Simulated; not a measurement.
# ScB (singlet): inputs that go wrong at distance Sc1–B2 = 2.709 Å

3 inputs are run for ScB (singlet) as typed; the log has to tell whether the result can be used and what must change.

Program: an electronic-structure code, Gaussian basis. Level of theory: the settings change from run to run. These are calculated values, not measurements.

53 further runs of the same task are left out: 33 for a known fault of the program, 20 that didn't finish. Runs told in other sessions of the task aren't counted.

### Step 1. The geometry

The geometry derives from a PBE0/def2-TZVP stationary point (not a proven minimum). One bond is set to the value named and the two fragments are kept rigid.

2 atoms, charge 0, spin multiplicity 1.

Atoms are counted from 1 here; the program's logs count them from 0.

Bond lengths: Sc1–B2 2.709 Å.

As a file:

```xyz
2
charge 0, multiplicity 1
Sc    0.0000    0.0000    0.0000
B     0.0000    0.0000    2.7090
```

### Step 2. Try 1

in.yaml

```yaml
crystal:
  periodic: [false, false, false]
  atoms:
    - {symbol: Sc, position_ang: [0.000000, 0.000000, 0.000000]}
    - {symbol: B, position_ang: [0.000000, 0.000000, 2.709000]}
basis:
  gaussian: {orbitals: def2-SVP, fitting: {mean_field: def2-universal-jkfit}}
magnetization: {spin_polarized: false}
correlation: {method: fic_mrcisd_q, electrons: all}
```

Launch:

```sh
> dft run in.yaml --threads 1 --pin off --events-out ev --progress --plain --max-ram 2393MiB
```

Log:

```text
Error: this correlation method needs an active space: name one as the reference
```

Run time: 0.03 s. Hardware: 1 thread of Arm Neoverse V1, shared host.

What is wrong: The run was refused. This method needs an active space and has none. Fix: add an active_space block.

### Step 3. Try 2

in.yaml

```yaml
crystal:
  periodic: [false, false, false]
  atoms:
    - {symbol: Sc, position_ang: [0.000000, 0.000000, 0.000000]}
    - {symbol: B, position_ang: [0.000000, 0.000000, 2.709000]}
basis:
  gaussian: {orbitals: "6-31G*"}
magnetization: {spin_polarized: false}
correlation: {method: ccsdtqp, electrons: outside_noble_gas}
accuracy: high
scf: {lower_state_search: light}
output: {forces: true}
```

The command is unchanged.

Log:

```text
Error: YAML parse error: error: line 9 column 23: unknown variant `ccsdtqp`, expected one of mp2, rpa, ccsd, ccsd_t, bccd, bccd_t, ccsdt, ccsdt_q, ccsdt_q_b, ccsdtq, fci, sc_nevpt2, fic_nevpt4_sd, fic_mrcisd_q, fic_mrcisd_q_relaxed
  --> <input>:9:23
   |
 7 |   gaussian: {orbitals: "6-31G*"}
 8 | magnetization: {spin_polarized: false}
 9 | correlation: {method: ccsdtqp, electrons: outside_noble_gas}
   |                       ^ unknown variant `ccsdtqp`, expected one of mp2, rpa, ccsd, ccsd_t, bccd, bccd_t, ccsdt, ccsdt_q, ccsdt_q_b, ccsdtq, fci, sc_nevpt2, fic_nevpt4_sd, fic_mrcisd_q, fic_mrcisd_q_relaxed
10 | accuracy: high
11 | scf: {lower_state_search: light}
   |
```

It took 0.03 s on 1 thread of Arm Neoverse V1, shared host.

Diagnosis: The run was refused. The method's name isn't one that the program knows. Fix: name one from the list in the message.

### Step 4. Try 3

in.yaml

```yaml
crystal:
  periodic: [false, false, false]
  atoms:
    - {symbol: Sc, position_ang: [0.000000, 0.000000, 0.000000]}
    - {symbol: B, position_ang: [0.000000, 0.000000, 2.709000]}
basis:
  gaussian: {orbitals: def2-SVP}
magnetization: {spin_polarized: false}
hamiltonian: {pseudopotentials: {relativity: none}}
correlation: {method: ccsd_t, frozen_orbitals: {Sc: 20}}
```

Launched as before.

Log:

```text
Functional definition: HF
  name "HF"
  cite "Fock, Z. Phys. 61, 126 (1930) doi:10.1007/BF01340294"
  parent pbe
  exchange = exact_x
  correlation = 0
Error: "frozen_orbitals" has no count for B
```

Wall time 0.06 s (1 thread of Arm Neoverse V1, shared host).

What is wrong: The run was refused. The frozen-orbital counts are incomplete or too large. To mend it, leave frozen_orbitals out, or give each element a count that its core has.

### Step 5. Summary

```tsv
try	level	ended	cause	time
1	'fic_mrcisd_q'/def2-SVP	refused	this method needs an active space and has none	0.03 s
2	'ccsdtqp'/6-31G*	refused	the method's name isn't one that the program knows	0.03 s
3	CCSD(T) on RHF/def2-SVP	refused	the frozen-orbital counts are incomplete or too large	0.06 s
```

3 refused.
